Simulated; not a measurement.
# KBr: symmetry broken, then relaxed

Aim: for KBr, relax the cell and break the symmetry and see whether a relaxation comes back.

Program: an electronic-structure code. Level of theory: DFT PBE, scalar-relativistic, plane waves, PAW. These are calculated values, not measurements.

2 further runs of the same task are left out: 2 that didn't finish.

## (1) The system as given

Symmetry: Pm-3m, No. 221, cubic system. Conventional cell: a = 4.043 Å, b = 4.043 Å, c = 4.043 Å, α = 90.00°, β = 90.00°, γ = 90.00°. K (site symmetry m-3m) has 8 Br at 3.50 Å as nearest neighbours. Br (site symmetry m-3m) has 8 K at 3.50 Å as nearest neighbours.

Coordinates:

```xyz
2
Lattice="4.0435 0.0000 0.0000 0.0000 4.0435 0.0000 0.0000 0.0000 4.0435" Properties=species:S:1:pos:R:3 pbc="T T T"
K     0.0000    0.0000    0.0000
Br    2.0217    2.0217    2.0217
```

Source of the structure: the Materials Project (structure only).

## (2) A first look at the start

Input file input.yaml:

```yaml
crystal:
  lattice:
    - [4.043499, 0.0, 0.0]
    - [0.0, 4.043499, 0.0]
    - [0.0, 0.0, 4.043499]
  atoms:
    - { symbol: K, position: [0.0, 0.0, 0.0] }
    - { symbol: Br, position: [0.5, 0.5, 0.5] }
basis:
  ecutwfc: 420
kpoints:
  mp_grid: { grid: [4, 4, 4] }
hamiltonian:
  xc: pbe
scf:
  occupations: { method: gaussian, width: 0.1 }
output:
  forces: true
  stress: true
  eigenvalues: true
```

The run is started by

```
dft run input.yaml --threads 2 --pin off --max-ram 5120MiB --backend cpu --events-out ev --progress --plain --runs-dir out
```

Standard output, shortened:

```text
[...]
SCF converged after 6 iterations
Free energy (F): -4324.354301 eV
[...]
E sigma→0 (E₀):  -4324.354301 eV
Fermi energy:    4.229799 eV
[...]
--- Forces (eV/Å), atoms counted from 1 ---
  atom   1  K      0.00000000     0.00000000     0.00000000
  atom   2  Br    -0.00000000    -0.00000000    -0.00000000
[...]
--- Stress (GPa, compression-positive) ---
       -0.016175       0.000000       0.000000
        0.000000      -0.016175       0.000000
        0.000000       0.000000      -0.016175
  P = ⅓ Tr σ = -0.0162 GPa (-0.162 kbar)
--- Band table (eV; the first three rows and the last of 10) ---
  k-point 0: bands = ["-26.3717", "-10.4765", "-9.7967", "-9.7967", "-9.7967", "2.0376", "2.0376", "2.0376", "6.1591", "8.1502", "8.1502", "11.8983"]
[...]
```

Run time: 0.4 s. Hardware: 2 threads of Arm Neoverse V2, shared host; peak memory 0.27 GiB.

Read-out: pressure 0.0 GPa, largest force 0.00 eV/Å, gap on this mesh 3.86 eV. The gap decides the next run's mesh: 6×6×6 points and a smearing of 0.02 eV.

## (3) Full relaxation

input.yaml, as its differences from that of step 2:

```diff
@@ -11,3 +11,3 @@
 kpoints:
-  mp_grid: { grid: [4, 4, 4] }
+  mp_grid: { grid: [6, 6, 6] }
 hamiltonian:
@@ -15,3 +15,3 @@
 scf:
-  occupations: { method: gaussian, width: 0.1 }
+  occupations: { method: gaussian, width: 0.02 }
 output:
@@ -20 +20,6 @@
   eigenvalues: true
+relax:
+  adjacent_minimum: "off"
+  f_tol: 0.005
+  max_steps: 80
+  cell: { stress_tol: 0.05 }
```

The run is started by

```
dft run input.yaml --threads 2 --pin off --max-ram 5120MiB --backend cpu --events-out ev --progress --plain --runs-dir out
```

Standard output, shortened:

```text
Warning: RAYON_NUM_THREADS=2 ignored (pool sized by the plan → 2); use --threads N
[...]
Pseudopotentials: kind: paw
Pseudopotential: K, paw, valence charge 9, recommended cutoff 420 eV (normal), K.paw
Pseudopotential: Br, paw, valence charge 7, recommended cutoff 420 eV (normal), Br.paw
Functional definition: PBE
[...]
Crystal: 2 atoms, lattice volume = 66.111 Å³
Basis set: ecut = 420 eV, 1309 PW (Γ), exchange–correlation on 60×60×60 points (8 copies of the dense FFT grid, shifted against one another)
Bands: 12, of which v1, the nominal top of the filled ones, is band 8 counted from 1 (7 counted from 0)
Symmetry: 48 space group operations
Space group: Pm-3m (ITA 221), of the structure as read, at distance tolerance 4.0e-5 Å
k-points: 20 of 216
[...]
SCF iter   1: F=—  HF=-4324.358214 eV  |F-HF|=—  |Δ(HF+E_count)|=         —  Δρ=4.18e-4  dr2=1.97e-4  ethr=1.77e-3  ⟨swp⟩=7.2  Hψ=1660  notcnv=0
[...]
E sigma→0 (E₀):  -4324.358248 eV
Fermi energy:    4.225350 eV
[...]
--- Forces (eV/Å), atoms counted from 1 ---
  atom   1  K     -0.00000000     0.00000000     0.00000000
  atom   2  Br     0.00000000     0.00000000     0.00000000
[...]
--- Stress (GPa, compression-positive) ---
       -0.049739       0.000000       0.000000
        0.000000      -0.049739       0.000000
        0.000000       0.000000      -0.049739
  P = ⅓ Tr σ = -0.0497 GPa (-0.497 kbar)
--- Band table (eV; the first three rows and the last of 20) ---
  k-point 0: bands = ["-26.3698", "-10.4819", "-9.7949", "-9.7949", "-9.7949", "2.0334", "2.0334", "2.0334", "6.1574", "8.1492", "8.1492", "11.8992"]
[...]
--- Relaxed structure (1 steps of the walk, 1 accepted, 1 SCFs on fresh bases) ---
  F+E_penalty+E_count = -4324.35824780 eV   max|allowed force component| = 5.703e-30 eV/Å   (the final SCF, on the basis selected at the relaxed cell)
  cell:  # Å, volume = 66.1107 Å³
    - [4.043499, 0.0, 0.0]
    - [0.0, 4.043499, 0.0]
    - [0.0, 0.0, 4.043499]
  atoms:
    - { symbol: K, position: [0.0, 0.0, 0.0] }
    - { symbol: Br, position: [0.5, 0.5, 0.5] }
```

Wall time 1.2 s (2 threads of Arm Neoverse V2, shared host); peak memory 0.3 GiB.

The steps of the relaxation:

| step | energy from step 1 (eV/cell) | largest force component (eV/Å) | pressure (GPa) | volume (Å³) |
| --- | --- | --- | --- | --- |
| 1 | 0.0000 | 0.0000 | -0.05 | 66.11 |
| 2 | 0.0000 | 0.0000 | -0.05 | 66.11 |

Step 1 is the start. Step 2 repeats the geometry before it on a plane-wave basis chosen anew for that cell, so its energy need not be comparable with the rows above.

|  | before | after | change |
| --- | --- | --- | --- |
| a (Å) | 4.043 | 4.043 | 0.0 % |
| b (Å) | 4.043 | 4.043 | 0.0 % |
| c (Å) | 4.043 | 4.043 | 0.0 % |
| volume (Å³/atom) | 33.06 | 33.06 | 0.0 % |
| shortest distance (Å) | 3.502 | 3.502 | 0.0 % |
| space group (0.01 Å) | Pm-3m | Pm-3m | same |

The run keeps the 48 symmetry operations of the start, so it could not have lowered the symmetry.

## (4) The undisturbed cell

input.yaml, as its differences from that of step 3:

```diff
@@ -15,3 +15,3 @@
 scf:
-  occupations: { method: gaussian, width: 0.02 }
+  occupations: { method: gaussian, width: 0.05 }
 output:
@@ -20,6 +20 @@
   eigenvalues: true
-relax:
-  adjacent_minimum: "off"
-  f_tol: 0.005
-  max_steps: 80
-  cell: { stress_tol: 0.05 }
```

The run is started by

```
dft run input.yaml --threads 2 --pin off --max-ram 5120MiB --backend cpu --events-out ev --progress --plain --runs-dir out
```

Standard output, shortened:

```text
Warning: RAYON_NUM_THREADS=2 ignored (pool sized by the plan → 2); use --threads N
[...]
Pseudopotentials: kind: paw
Pseudopotential: K, paw, valence charge 9, recommended cutoff 420 eV (normal), K.paw
Pseudopotential: Br, paw, valence charge 7, recommended cutoff 420 eV (normal), Br.paw
Functional definition: PBE
[...]
Crystal: 2 atoms, lattice volume = 66.111 Å³
Basis set: ecut = 420 eV, 1309 PW (Γ), exchange–correlation on 60×60×60 points (8 copies of the dense FFT grid, shifted against one another)
Bands: 12, of which v1, the nominal top of the filled ones, is band 8 counted from 1 (7 counted from 0)
Symmetry: 48 space group operations
Space group: Pm-3m (ITA 221), of the structure as read, at distance tolerance 4.0e-5 Å
k-points: 20 of 216
[...]
SCF iter   1: F=—  HF=-4324.358250 eV  |F-HF|=—  |Δ(HF+E_count)|=         —  Δρ=4.02e-4  dr2=1.78e-4  ethr=1.77e-3  ⟨swp⟩=7.0  Hψ=1605  notcnv=0
[...]
SCF iter   6: F=-4324.358248 eV  HF=-4324.358248 eV  |F-HF|=1.91e-9  |Δ(HF+E_count)|=   8.16e-9  Δρ=1.73e-6  dr2=2.62e-9  ethr=1.26e-10  ⟨swp⟩=2.4  Hψ=858  notcnv=0
[...]
SCF converged after 6 iterations
Free energy (F): -4324.358248 eV
[...]
E sigma→0 (E₀):  -4324.358248 eV
Fermi energy:    4.225623 eV
[...]
--- Forces (eV/Å), atoms counted from 1 ---
  atom   1  K     -0.00000000     0.00000000     0.00000000
  atom   2  Br     0.00000000    -0.00000000    -0.00000000
[...]
--- Stress (GPa, compression-positive) ---
       -0.049759       0.000000       0.000000
        0.000000      -0.049759       0.000000
        0.000000       0.000000      -0.049759
  P = ⅓ Tr σ = -0.0498 GPa (-0.498 kbar)
--- Band table (eV; the first three rows and the last of 20) ---
  k-point 0: bands = ["-26.3698", "-10.4819", "-9.7949", "-9.7949", "-9.7949", "2.0333", "2.0333", "2.0333", "6.1574", "8.1492", "8.1492", "11.8992"]
[...]
```

Run time: 0.55 s. Hardware: 2 threads of Arm Neoverse V2, shared host; peak memory 0.28 GiB.

Reference values: F = -4324.3582 eV; pressure -0.05 GPa; largest force 0.000 eV/Å; gap on the mesh 3.86 eV.

## (5) A run with other settings

input.yaml, as its differences from that of step 4:

```diff
@@ -15,6 +15,8 @@
 scf:
-  occupations: { method: gaussian, width: 0.05 }
+  occupations: { method: fermi_dirac, width: 0.3 }
+  n_extra_bands: 0
+  max_iter: 50
 output:
   forces: true
+  eigenvalues: true
   stress: true
-  eigenvalues: true
```

The run is started by

```
dft run input.yaml --threads 2 --pin off --max-ram 5120MiB --backend cpu --events-out ev --progress --plain --runs-dir out
```

Standard output:

```text
Error: inconsistent input (scf.n_extra_bands, scf.occupations.method): n_bands = 8 leaves no empty band above the 8 bands per channel that the deck's 16 electrons occupy, and the occupations search for the Fermi level (a smearing at a finite width, or tetrahedra): a level found among occupied bands alone can fill a metal as an insulator; raise scf.n_extra_bands until at least 9 bands are solved (omitted, it auto-derives to 13) (see scf.n_extra_bands in the input reference)
```

It took 0.04 s on 2 threads of Arm Neoverse V2, shared host; peak memory 0.071 GiB.

## (6) What went wrong

The run ended at the input check. It says: «inconsistent input (scf.n_extra_bands, scf.occupations.method): n_bands = 8 leaves no empty band above the 8 bands per channel that the deck's 16 electrons occupy ...»

Look at the input: scf.occupations.method is fermi_dirac; scf.occupations.width is 0.3; scf.n_extra_bands is 0. There are no spare bands for the search of the Fermi level.

The cure: delete scf.n_extra_bands (the default then holds) and set scf.occupations.method to gaussian and scf.occupations.width to 0.05.

## (7) The disturbance

All atoms moved at random, sigma 0.15 Å a component, cell strained at random, sigma 0.06. Displacements in the unstrained cell, with the mean shift removed:

| atom | ux (Å) | uy (Å) | uz (Å) |
| --- | --- | --- | --- |
| K1 | -0.025 | 0.170 | -0.041 |
| Br2 | 0.025 | -0.170 | 0.041 |

Strain (xx, yy, zz, yz, xz, xy; engineering shear): (-0.0363, -0.0423, 0.0324, -0.1489, -0.1017, 0.1261).

## (8) Single point of the disturbed structure

Input file input.yaml:

```yaml
crystal:
  lattice:
    - [3.896753083, 0.2549828146, -0.2056766027]
    - [0.2549828146, 3.8724604339, -0.3009913866]
    - [-0.2056766027, -0.3009913866, 4.1744528681]
  atoms:
    - { symbol: K, position: [-0.0062866563, 0.0419336194, -0.0102326974] }
    - { symbol: Br, position: [0.5062866563, 0.4580663806, 0.5102326974] }
basis:
  ecutwfc: 420
kpoints:
  mp_grid: { grid: [6, 6, 6] }
hamiltonian:
  xc: pbe
scf:
  occupations: { method: gaussian, width: 0.05 }
output:
  forces: true
  stress: true
  eigenvalues: true
```

The run is started by

```
dft run input.yaml --threads 2 --pin off --max-ram 5120MiB --backend cpu --events-out ev --progress --plain --runs-dir out
```

Standard output, shortened:

```text
Warning: RAYON_NUM_THREADS=2 ignored (pool sized by the plan → 2); use --threads N
[...]
Pseudopotentials: kind: paw
Pseudopotential: K, paw, valence charge 9, recommended cutoff 420 eV (normal), K.paw
Pseudopotential: Br, paw, valence charge 7, recommended cutoff 420 eV (normal), Br.paw
Functional definition: PBE
[...]
Crystal: 2 atoms, lattice volume = 62.236 Å³
Basis set: ecut = 420 eV, 1217 PW (Γ), exchange–correlation on 54×54×60 points (8 copies of the dense FFT grid, shifted against one another)
Bands: 12, of which v1, the nominal top of the filled ones, is band 8 counted from 1 (7 counted from 0)
Symmetry: 1 space group operations
Space group: P1 (ITA 1), of the structure as read, at distance tolerance 4.0e-5 Å
k-points: 112 of 216 (time reversal used)
[...]
SCF iter   1: F=—  HF=-4324.254298 eV  |F-HF|=—  |Δ(HF+E_count)|=         —  Δρ=3.96e-4  dr2=1.69e-4  ethr=1.77e-3  ⟨swp⟩=6.9  Hψ=9202  notcnv=0
[...]
SCF iter   6: F=-4324.254230 eV  HF=-4324.254230 eV  |F-HF|=7.48e-10  |Δ(HF+E_count)|=   1.94e-8  Δρ=1.24e-6  dr2=7.37e-10  ethr=9.36e-11  ⟨swp⟩=3.0  Hψ=5735  notcnv=0
[...]
SCF converged after 6 iterations
Free energy (F): -4324.254230 eV
[...]
E sigma→0 (E₀):  -4324.254230 eV
Fermi energy:    4.801555 eV
[...]
--- Forces (eV/Å), atoms counted from 1 ---
  atom   1  K      0.18227500    -0.29003430    -0.02662726
  atom   2  Br    -0.18227341     0.29004287     0.02663099
[...]
--- Stress (GPa, compression-positive) ---
        3.066959      -0.357170       0.263697
       -0.357170       2.909362      -0.001323
        0.263697      -0.001323       0.948587
  P = ⅓ Tr σ = 2.3083 GPa (23.083 kbar)
--- Band table (eV; the first three rows and the last of 112) ---
  k-point 0: bands = ["-25.7110", "-10.1754", "-9.1580", "-9.1365", "-9.1201", "2.1578", "2.4942", "2.7265", "6.8028", "8.5571", "9.0570", "11.7957"]
[...]
```

It took 3.3 s on 2 threads of Arm Neoverse V2, shared host; peak memory 0.38 GiB.

## (9) Changed: dr2_threshold 1.0e-09

input.yaml, as its differences from that of step 8:

```diff
@@ -16,5 +16,6 @@
   occupations: { method: gaussian, width: 0.05 }
+  convergence: { dr2_threshold: 1.0e-09 }
 output:
   forces: true
+  eigenvalues: true
   stress: true
-  eigenvalues: true
```

The run is started by

```
dft run input.yaml --threads 2 --pin off --max-ram 5120MiB --backend cpu --events-out ev --progress --plain --runs-dir out
```

Standard output, shortened:

```text
Warning: output.stress: scf.convergence.dr2_threshold = 1e-9 eV is looser than the 2e-10 eV advised for a printed stress (1e-10 eV for each atom of the cell: 2). What an SCF threshold leaves in a stress goes as its square root, and in the free energy as the threshold itself, and one [...]
Warning: RAYON_NUM_THREADS=2 ignored (pool sized by the plan → 2); use --threads N
[...]
Pseudopotentials: kind: paw
Pseudopotential: K, paw, valence charge 9, recommended cutoff 420 eV (normal), K.paw
Pseudopotential: Br, paw, valence charge 7, recommended cutoff 420 eV (normal), Br.paw
Functional definition: PBE
[...]
Crystal: 2 atoms, lattice volume = 62.236 Å³
Basis set: ecut = 420 eV, 1217 PW (Γ), exchange–correlation on 54×54×60 points (8 copies of the dense FFT grid, shifted against one another)
Bands: 12, of which v1, the nominal top of the filled ones, is band 8 counted from 1 (7 counted from 0)
Symmetry: 1 space group operations
Space group: P1 (ITA 1), of the structure as read, at distance tolerance 4.0e-5 Å
k-points: 112 of 216 (time reversal used)
[...]
SCF iter   1: F=—  HF=-4324.254298 eV  |F-HF|=—  |Δ(HF+E_count)|=         —  Δρ=3.96e-4  dr2=1.69e-4  ethr=1.77e-3  ⟨swp⟩=6.9  Hψ=9202  notcnv=0
[...]
SCF iter   6: F=-4324.254230 eV  HF=-4324.254230 eV  |F-HF|=7.51e-10  |Δ(HF+E_count)|=   1.93e-8  Δρ=1.25e-6  dr2=7.36e-10  ethr=6.25e-12  ⟨swp⟩=4.5  Hψ=6843  notcnv=0
[...]
SCF converged after 6 iterations
Free energy (F): -4324.254230 eV
[...]
E sigma→0 (E₀):  -4324.254230 eV
Fermi energy:    4.801555 eV
[...]
--- Forces (eV/Å), atoms counted from 1 ---
  atom   1  K      0.18227482    -0.29003470    -0.02662633
  atom   2  Br    -0.18227387     0.29004234     0.02663180
[...]
--- Stress (GPa, compression-positive) ---
        3.066959      -0.357169       0.263697
       -0.357169       2.909361      -0.001325
        0.263698      -0.001325       0.948586
  P = ⅓ Tr σ = 2.3083 GPa (23.083 kbar)
--- Band table (eV; the first three rows and the last of 112) ---
  k-point 0: bands = ["-25.7110", "-10.1754", "-9.1580", "-9.1365", "-9.1201", "2.1578", "2.4942", "2.7265", "6.8028", "8.5571", "9.0570", "11.7957"]
[...]
```

Wall time 3.4 s (2 threads of Arm Neoverse V2, shared host); peak memory 0.38 GiB.

| run | ending | energy change | pressure (GPa) | gap (eV) | force (eV/Å) | cycles | time |
| --- | --- | --- | --- | --- | --- | --- | --- |
| step 8 | converged | 0 | 2.3 | 4.00 | 0.34 | 6 | 3.3 s |
| variant | converged | 0.0 meV/atom | 2.3 | 4.00 | 0.34 | 6 | 3.4 s |

Energy and cycle count are those of the reference, so the change (convergence setting) left the result and the number of cycles as they were.

## (10) Relaxation of the disturbed structure

input.yaml, as its differences from that of step 8:

```diff
@@ -20 +20,5 @@
   eigenvalues: true
+relax:
+  adjacent_minimum: "off"
+  f_tol: 0.01
+  max_steps: 80
```

The run is started by

```
dft run input.yaml --threads 2 --pin off --max-ram 5120MiB --backend cpu --events-out ev --progress --plain --runs-dir out
```

Standard output, shortened:

```text
Warning: output.stress: scf.convergence.dr2_threshold = 1e-7 eV (the SCF's general default) is looser than the 2e-10 eV advised for a printed stress (1e-10 eV for each atom of the cell: 2). What an SCF threshold leaves in a stress goes as its square root, and in the free energy as the [...]
Warning: RAYON_NUM_THREADS=2 ignored (pool sized by the plan → 2); use --threads N
[...]
Pseudopotentials: kind: paw
Pseudopotential: K, paw, valence charge 9, recommended cutoff 420 eV (normal), K.paw
Pseudopotential: Br, paw, valence charge 7, recommended cutoff 420 eV (normal), Br.paw
Functional definition: PBE
[...]
Crystal: 2 atoms, lattice volume = 62.236 Å³
Basis set: ecut = 420 eV, 1217 PW (Γ), exchange–correlation on 54×54×60 points (8 copies of the dense FFT grid, shifted against one another)
Bands: 12, of which v1, the nominal top of the filled ones, is band 8 counted from 1 (7 counted from 0)
Symmetry: 1 space group operations
Space group: P1 (ITA 1), of the structure as read, at distance tolerance 4.0e-5 Å
[...]
SCF converged after 4 iterations
Free energy (F): -4324.300139 eV
[...]
E sigma→0 (E₀):  -4324.300139 eV
Fermi energy:    4.818981 eV
[...]
--- Forces (eV/Å), atoms counted from 1 ---
  atom   1  K     -0.00247295     0.00012400     0.00222054
  atom   2  Br     0.00243238    -0.00013435    -0.00227987
[...]
--- Stress (GPa, compression-positive) ---
        2.521843      -0.072310      -0.200118
       -0.072310       2.637852       0.461484
       -0.200118       0.461484       0.132743
  P = ⅓ Tr σ = 1.7641 GPa (17.641 kbar)
--- Band table (eV; the first three rows and the last of 112) ---
  k-point 0: bands = ["-25.7408", "-10.1363", "-9.1822", "-9.1675", "-9.1644", "2.1889", "2.5240", "2.7643", "6.8024", "8.5515", "8.8401", "11.7289"]
[...]
--- Relaxed structure (5 steps of the walk, 5 accepted, 0 SCFs on fresh bases) ---
  F+E_penalty+E_count = -4324.30013941 eV   max|allowed force component| = 2.453e-3 eV/Å
  atoms:
    - { symbol: K, position: [0.00046943003585392054, 0.0004521737261667884, -0.000507191783666851] }
    - { symbol: Br, position: [0.4995305699641462, 0.4995478262738331, 0.500507191783667] }
```

Wall time 17 s (2 threads of Arm Neoverse V2, shared host); peak memory 0.4 GiB.

Step by step:

| step | E - E(step 1) (eV/cell) | largest force component (eV/Å) |
| --- | --- | --- |
| 1 | 0.0000 | 0.2900 |
| 2 | -0.0311 | 0.1507 |
| 3 | -0.0458 | 0.0095 |
| 4 | -0.0458 | 0.0096 |
| 5 | -0.0459 | 0.0025 |

Step 1 is the start.

## (11) Zero of the scan

Input file input.yaml:

```yaml
crystal:
  lattice:
    - [-4.043499, 0.0, 0.0]
    - [0.0, 4.043499, 4.043499]
    - [0.0, 4.043499, -4.043499]
  atoms:
    - { symbol: K, position: [0.0, 0.0, 0.0] }
    - { symbol: K, position: [0.0, 0.5, 0.5] }
    - { symbol: Br, position: [0.5, 0.5, 0.0] }
    - { symbol: Br, position: [0.5, 0.0, 0.5] }
basis:
  ecutwfc: 420
kpoints:
  mp_grid: { grid: [6, 4, 4] }
hamiltonian:
  xc: pbe
scf:
  occupations: { method: gaussian, width: 0.05 }
output:
  forces: true
  stress: true
  eigenvalues: true
```

The run is started by

```
dft run input.yaml --threads 2 --pin off --max-ram 5120MiB --backend cpu --events-out ev --progress --plain --runs-dir out
```

Standard output, shortened:

```text
Warning: RAYON_NUM_THREADS=2 ignored (pool sized by the plan → 2); use --threads N
[...]
Pseudopotentials: kind: paw
Pseudopotential: K, paw, valence charge 9, recommended cutoff 420 eV (normal), K.paw
Pseudopotential: Br, paw, valence charge 7, recommended cutoff 420 eV (normal), Br.paw
Functional definition: PBE
[...]
Crystal: 4 atoms, lattice volume = 132.221 Å³
Basis set: ecut = 420 eV, 2617 PW (Γ), exchange–correlation on 60×80×80 points (8 copies of the dense FFT grid, shifted against one another)
Bands: 20, of which v1, the nominal top of the filled ones, is band 16 counted from 1 (15 counted from 0)
Symmetry: 32 space group operations
Space group: Pm-3m (ITA 221), of the structure as read, at distance tolerance 5.1e-5 Å
k-points: 24 of 96
[...]
SCF iter   1: F=—  HF=-8648.717264 eV  |F-HF|=—  |Δ(HF+E_count)|=         —  Δρ=4.04e-4  dr2=3.53e-4  ethr=1.77e-3  ⟨swp⟩=7.8  Hψ=2633  notcnv=0
[...]
SCF iter   7: F=-8648.716628 eV  HF=-8648.716628 eV  |F-HF|=3.99e-9  |Δ(HF+E_count)|=   8.08e-8  Δρ=1.58e-6  dr2=5.29e-9  ethr=3.13e-10  ⟨swp⟩=5.6  Hψ=1985  notcnv=0
[...]
SCF converged after 7 iterations
Free energy (F): -8648.716628 eV
[...]
E sigma→0 (E₀):  -8648.716628 eV
Fermi energy:    4.225533 eV
[...]
--- Forces (eV/Å), atoms counted from 1 ---
  atom   1  K     -0.00000000     0.00000000     0.00000000
  atom   2  K     -0.00000000    -0.00000000     0.00000000
  atom   3  Br     0.00000000    -0.00000000    -0.00000000
  atom   4  Br    -0.00000000    -0.00000000     0.00000000
[...]
--- Stress (GPa, compression-positive) ---
       -0.049581      -0.000000      -0.000000
       -0.000000      -0.051080       0.000000
       -0.000000       0.000000      -0.051080
  P = ⅓ Tr σ = -0.0506 GPa (-0.506 kbar)
--- Band table (eV; the first three rows and the last of 24) ---
  k-point 0: bands = ["-26.3697", "-26.3503", "-10.4821", "-10.2402", "-9.9353", "-9.9353", "-9.7948", "-9.7948", "-9.7948", "-9.7611", "0.9113", "0.9113", "2.0332", "2.0332", "2.0332", "2.2930", "6.1573", "7.5187", "8.1491", "8.1492"]
[...]
```

Wall time 1.6 s (2 threads of Arm Neoverse V2, shared host); peak memory 0.37 GiB.

The cell is repeated 2 times, 4 atoms in all. The reference gives a free energy of -8648.7166 eV, pressure -0.05 GPa, largest force 0.000 eV/Å and gap on the mesh 3.86 eV.

## (12) The disturbance

All atoms moved at random, sigma 0.05 Å a component. Displacements in the unstrained cell, with the mean shift removed:

| atom | ux (Å) | uy (Å) | uz (Å) |
| --- | --- | --- | --- |
| K1 | -0.005 | 0.037 | 0.083 |
| K2 | -0.061 | 0.013 | -0.030 |
| Br3 | 0.065 | -0.031 | -0.024 |
| Br4 | 0.001 | -0.019 | -0.029 |

(Continued in part 2 of 2.)
